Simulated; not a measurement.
# C10H10Cl2Mo: one molecule under many settings, part 2 of 2

Gaussian basis; the settings change from run to run. Earlier steps stand in the parts before.

**5. revPBE0/x2c-TZVPPall**

The input, in.yaml:

```yaml
crystal:
  periodic: [false, false, false]
  atoms:
    - {symbol: Cl, position_ang: [0.707743, -0.070729, -2.690834]}
    - {symbol: Mo, position_ang: [0.178171, -0.240444, -0.311376]}
    - {symbol: Cl, position_ang: [1.165869, -2.458937, -0.581839]}
    - {symbol: C, position_ang: [-1.863458, -0.664552, -1.421280]}
    - {symbol: C, position_ang: [-1.907089, 0.565659, -0.718824]}
    - {symbol: C, position_ang: [-1.771967, 0.245628, 0.666101]}
    - {symbol: C, position_ang: [-1.575525, -1.162057, 0.800433]}
    - {symbol: C, position_ang: [-1.663296, -1.706114, -0.505583]}
    - {symbol: C, position_ang: [0.658804, 1.259661, 1.274190]}
    - {symbol: C, position_ang: [1.099363, 1.806957, 0.031468]}
    - {symbol: C, position_ang: [2.183785, 1.001906, -0.399752]}
    - {symbol: C, position_ang: [2.378822, -0.033631, 0.523849]}
    - {symbol: C, position_ang: [1.422498, 0.088094, 1.562487]}
    - {symbol: H, position_ang: [-1.878799, -0.773166, -2.492445]}
    - {symbol: H, position_ang: [-2.085336, 1.537464, -1.149644]}
    - {symbol: H, position_ang: [-1.887976, 0.938470, 1.480167]}
    - {symbol: H, position_ang: [-1.460065, -1.720735, 1.714908]}
    - {symbol: H, position_ang: [-1.501200, -2.738688, -0.764327]}
    - {symbol: H, position_ang: [-0.067882, 1.706842, 1.928444]}
    - {symbol: H, position_ang: [0.738406, 2.699524, -0.453003]}
    - {symbol: H, position_ang: [2.707295, 1.107766, -1.334648]}
    - {symbol: H, position_ang: [3.075103, -0.846716, 0.408030]}
    - {symbol: H, position_ang: [1.346726, -0.542222, 2.433499]}
basis:
  gaussian: {orbitals: x2c-TZVPPall}
hamiltonian: {xc: {name: revPBE0}}
output: {forces: true}
```

Launch:

```bash
$ dft run in.yaml --threads 11 --pin off --events-out ev --progress --plain --max-ram 174080MiB --backend cuda --devices 0, --max-vram 75GiB
```

Standard output (excerpt; [...] marks lines left out):

```text
Functional definition: revPBE0
  name "revPBE0"
  cite "Zhang & Yang, Phys. Rev. Lett. 80, 890 (1998) doi:10.1103/PhysRevLett.80.890"
  cite "Adamo & Barone, J. Chem. Phys. 110, 6158 (1999) doi:10.1063/1.478522"
  cite "Perdew, Burke & Ernzerhof, Phys. Rev. Lett. 77, 3865 (1996) doi:10.1103/PhysRevLett.77.3865"
[...]
3607 factors; their error is unknown
[...]
mean field -145819.83789521 eV, -5358.7802024128 hartree, gradient 7.0e-5 eV, S^2 0.000000; 0 other end points of the search recorded, 0 dependent functions left out
[...]
reference -145819.83796166 eV, -5358.7802048549 hartree; 73, 73 occupied and 540, 540 virtual orbitals, 3607 factors
Total energy: -145819.83796166 eV, -5358.7802048549 hartree
Relativity: scalar
Atom 0 at     0.707743    -0.070729    -2.690834 Å, force     0.040297     0.014490    -0.182718 eV/Å
[...]
Atom 13 at    -1.878799    -0.773166    -2.492445 Å, force    -0.020036    -0.002516     0.024974 eV/Å
Atom 14 at    -2.085336     1.537464    -1.149644 Å, force    -0.005809    -0.008239     0.004739 eV/Å
Atom 15 at    -1.887976     0.938470     1.480167 Å, force    -0.014831    -0.013718    -0.013778 eV/Å
Atom 16 at    -1.460065    -1.720735     1.714908 Å, force    -0.009168     0.004887    -0.004951 eV/Å
Atom 17 at    -1.501200    -2.738688    -0.764327 Å, force    -0.024458     0.020719     0.004266 eV/Å
Atom 18 at    -0.067882     1.706842     1.928444 Å, force     0.023014     0.000768    -0.001123 eV/Å
Atom 19 at     0.738406     2.699524    -0.453003 Å, force     0.007474    -0.001835     0.007435 eV/Å
Atom 20 at     2.707295     1.107766    -1.334648 Å, force     0.004879     0.007046     0.029319 eV/Å
Atom 21 at     3.075103    -0.846716     0.408030 Å, force     0.000618     0.028790     0.010172 eV/Å
Atom 22 at     1.346726    -0.542222     2.433499 Å, force     0.004904     0.008983    -0.001282 eV/Å
Dipole moment:    -0.574356     0.774997     1.004010 e Å
```

It took 9 s on 1 × H100 with 11 threads of AMD EPYC 7R13, shared host.

Largest force 0.202 eV/Å, dipole 6.69 D.

**6. wB97X/def2-SVP**

This run has a grid of angular degree 47, the search for lower states set to off.

Edit in.yaml of step 5 so:

```diff
@@ -27,4 +27,5 @@
 basis:
-  gaussian: {orbitals: x2c-TZVPPall}
-hamiltonian: {xc: {name: revPBE0}}
+  gaussian: {orbitals: def2-SVP, final_grid: {core_spheres: 20, valence_spheres: 16, degree: 47}}
+hamiltonian: {xc: {name: wB97X}}
+scf: {lower_state_search: off}
 output: {forces: true}
```

Launch:

```bash
$ dft run in.yaml --threads 11 --pin off --events-out ev --progress --plain --max-ram 174080MiB --backend cpu
```

Standard output (excerpt; [...] marks lines left out):

```text
Functional definition: wB97X
  name "wB97X"
  cite "Chai & Head-Gordon, J. Chem. Phys. 128, 084106 (2008) doi:10.1063/1.2834918"
  cite "Becke, J. Chem. Phys. 107, 8554 (1997) doi:10.1063/1.475007"
[...]
  # The coefficients of nought are those of the uniform gas.
[...]
      + exact_x_lr(omega)
[...]
      + integral(e_c_pw_opposite_spin*poly(b97_u_opposite, 1, cos1, cos2, cos3, cos4))
[...]
2613 factors; integrals over basis functions are off by at most 1.4e-3 eV
643 factors; integrals over basis functions are off by at most 3.6e-6 eV
[...]
mean field -37418.32639345 eV, -1375.0981319067 hartree, gradient 8.4e-6 eV, S^2 0.000000; 0 other end points of the search recorded, 0 dependent functions left out
[...]
reference -37418.32632421 eV, -1375.0981293622 hartree; 59, 59 occupied and 198, 198 virtual orbitals, 2613 factors
Total energy: -37418.32632421 eV, -1375.0981293622 hartree
[...]
Atom 15 at    -1.887976     0.938470     1.480167 Å, force    -0.051525     0.253780     0.298740 eV/Å
Atom 16 at    -1.460065    -1.720735     1.714908 Å, force     0.036070    -0.208535     0.348603 eV/Å
Atom 17 at    -1.501200    -2.738688    -0.764327 Å, force     0.051367    -0.384800    -0.095451 eV/Å
Atom 18 at    -0.067882     1.706842     1.928444 Å, force    -0.261928     0.168279     0.246708 eV/Å
Atom 19 at     0.738406     2.699524    -0.453003 Å, force    -0.133742     0.342062    -0.178225 eV/Å
Atom 20 at     2.707295     1.107766    -1.334648 Å, force     0.201464     0.044726    -0.345249 eV/Å
Atom 21 at     3.075103    -0.846716     0.408030 Å, force     0.265649    -0.299006    -0.038952 eV/Å
Atom 22 at     1.346726    -0.542222     2.433499 Å, force    -0.026610    -0.233302     0.334639 eV/Å
Dipole moment:    -0.580871     0.783758     1.015367 e Å
Checks for a lower state left out: stability, starts, cluster_reference, orbital_swaps, neighbouring_geometries, increment
```

It took 6.5 s on 11 threads of AMD EPYC 7R13, shared host.

Largest force 0.409 eV/Å, dipole 6.76 D.

**7. CAM-B3LYP/def2-TZVPP**

This run has multiplicity 3, D3(BJ) dispersion.

Edit in.yaml of step 6 so:

```diff
@@ -27,5 +27,4 @@
 basis:
-  gaussian: {orbitals: def2-SVP, final_grid: {core_spheres: 20, valence_spheres: 16, degree: 47}}
-hamiltonian: {xc: {name: wB97X}}
-scf: {lower_state_search: off}
-output: {forces: true}
+  gaussian: {orbitals: def2-TZVPP}
+magnetization: {spin_polarized: true, initial_magnetization: 2}
+hamiltonian: {xc: {name: CAM-B3LYP}, dispersion: d3bj}
```

Launch:

```bash
$ dft run in.yaml --threads 11 --pin off --events-out ev --progress --plain --max-ram 174080MiB --backend cuda --devices 0, --max-vram 75GiB
```

Standard output (excerpt; [...] marks lines left out):

```text
Functional definition: CAM-B3LYP
  name "CAM-B3LYP"
  cite "Yanai, Tew & Handy, Chem. Phys. Lett. 393, 51 (2004) doi:10.1016/j.cplett.2004.06.011"
  cite "Iikura, Tsuneda, Yanai & Hirao, J. Chem. Phys. 115, 3540 (2001) doi:10.1063/1.1383587"
  cite "Becke, Phys. Rev. A 38, 3098 (1988) doi:10.1103/PhysRevA.38.3098"
  cite "Lee, Yang & Parr, Phys. Rev. B 37, 785 (1988) doi:10.1103/PhysRevB.37.785"
  cite "Vosko, Wilk & Nusair, Can. J. Phys. 58, 1200 (1980) doi:10.1139/p80-159"
[...]
  # Exact exchange under (alpha + beta erf(omega r))/r, Becke's under what is left of 1/r.
[...]
3365 factors; their error is unknown
769 factors; integrals over basis functions are off by at most 6.0e-6 eV
[...]
mean field -37433.26768040 eV, -1375.6472140747 hartree, gradient 8.1e-6 eV, S^2 2.011560; 6 other end points of the search recorded, 0 dependent functions left out
reference -37433.26787146 eV, -1375.6472210959 hartree; 60, 58 occupied and 530, 532 virtual orbitals, 3365 factors
Total energy: -37434.20071646 eV, -1375.6815025173 hartree
```

Run time: 18 s. Hardware: 1 × H100 with 11 threads of AMD EPYC 7R13, shared host.

⟨S²⟩ 2.012.

**8. CCSD/def2-mTZVP**

Set apart from the defaults: charge -1, multiplicity 2.

Edit in.yaml of step 7 so:

```diff
@@ -27,4 +27,6 @@
 basis:
-  gaussian: {orbitals: def2-TZVPP}
-magnetization: {spin_polarized: true, initial_magnetization: 2}
-hamiltonian: {xc: {name: CAM-B3LYP}, dispersion: d3bj}
+  gaussian: {orbitals: def2-mTZVP}
+total_charge: -1
+magnetization: {spin_polarized: true, initial_magnetization: 1}
+hamiltonian: {xc: {name: HF}}
+correlation: {method: ccsd}
```

Same command.

Standard output (excerpt; [...] marks lines left out):

```text
Functional definition: HF
  name "HF"
  cite "Fock, Z. Phys. 61, 126 (1930) doi:10.1007/BF01340294"
  parent pbe
[...]
2862 factors; integrals over basis functions are off by at most 1.2e-3 eV
[...]
mean field -37311.21725574 eV, -1371.1619436971 hartree, gradient 4.6e-6 eV, S^2 0.763209; 27 other end points of the search recorded, 0 dependent functions left out
determinant -37311.21725574 eV, -1371.1619436971 hartree, with singles and doubles -37366.46281356 eV, -1373.1921805002 hartree
determinant -37311.00452609 eV, -1371.1541260268 hartree, with singles and doubles -37366.23021860 eV, -1373.1836327929 hartree
determinant -37310.76399850 eV, -1371.1452868007 hartree, with singles and doubles -37366.35624009 eV, -1373.1882639974 hartree
determinant -37310.20518775 eV, -1371.1247508844 hartree, with singles and doubles -37365.52276047 eV, -1373.1576341861 hartree
[...]
determinant -37307.77724065 eV, -1371.0355254744 hartree, with singles and doubles -37362.94060364 eV, -1373.0627416730 hartree
determinant -37311.21725574 eV, -1371.1619436971 hartree, with singles and doubles -37366.47769262 eV, -1373.1927272954 hartree
determinant -37311.00452609 eV, -1371.1541260268 hartree, with singles and doubles -37366.23787376 eV, -1373.1839141148 hartree
determinant -37310.76399850 eV, -1371.1452868007 hartree, with singles and doubles -37366.38819699 eV, -1373.1894383919 hartree
20 core orbitals not correlated: weight in the atoms' cores, before any rotation towards them, 1.000 or more for the frozen orbitals, at most 0.000 for the correlated occupied ones
reference -37311.21725574 eV, -1371.1619436971 hartree; 40, 39 occupied and 237, 238 virtual orbitals, 2862 factors
second order -54.61964303 eV of doubles, -0.00000000 eV of singles
cycle   1  -55.26043426 eV  change    2.6e-6 eV  update   6.3e-6
Total energy: -37366.47769000 eV, -1373.1927271992 hartree
```

It took 3.4 min on 1 × H100 with 11 threads of AMD EPYC 7R13, shared host; peak host memory 19 GiB.

⟨S²⟩ 0.763, T1 0.026.

**9. The runs in one table**

| level | charge | multiplicity | geometry | functions | energy (eV) | time |
| --- | --- | --- | --- | --- | --- | --- |
| B97/def2-TZVPP | -1 | 2 | shaken, point charge | 590 | -37436.827 | 29 s |
| SPW92/def2-mTZVP | 0 | 1 | shaken | 297 | -37253.886 | 7 s |
| revPBE0/STO-3G | 0 | 1 | shaken | 105 | -142328.539 | 1.8 s |
| revPBE0/x2c-TZVPPall | 0 | 1 | relaxed | 613 | -145819.838 | 9 s |
| wB97X/def2-SVP | 0 | 1 | relaxed | 257 | -37418.326 | 6.5 s |
| CAM-B3LYP/def2-TZVPP | 0 | 3 | relaxed | 590 | -37434.201 | 18 s |
| CCSD/def2-mTZVP | -1 | 2 | relaxed | 297 | -37366.478 | 3.4 min |

**10. Outcome**

What follows sums up all 2 parts.

| quantity | value |
| --- | --- |
| runs | 7 |
| quickest | revPBE0/STO-3G, 1.8 s |
| slowest | CCSD/def2-mTZVP, 3.4 min |
| spread of total energies, same state and geometry | 108401.5 eV |
| dipole, same state and geometry | 6.69 to 6.76 D |

In words: Run time spans a factor of 114, from revPBE0/STO-3G to CCSD/def2-mTZVP. The jobs differ in tasks and options as well as level. Total energies at one charge and spin differ by 108402 eV between levels, so only differences within one level mean anything. Some of these runs are scalar-relativistic and others not, which shifts the totals of all-electron atoms past neon by eV; core potentials, where a basis has them, take the core out of the total altogether. At the PBE0-D4/def2-TZVP geometry and in the same state, runs without warnings or point charges leave forces up to 0.41 eV/Å (wB97X/def2-SVP), against 16.9 eV/Å where the atoms were moved.
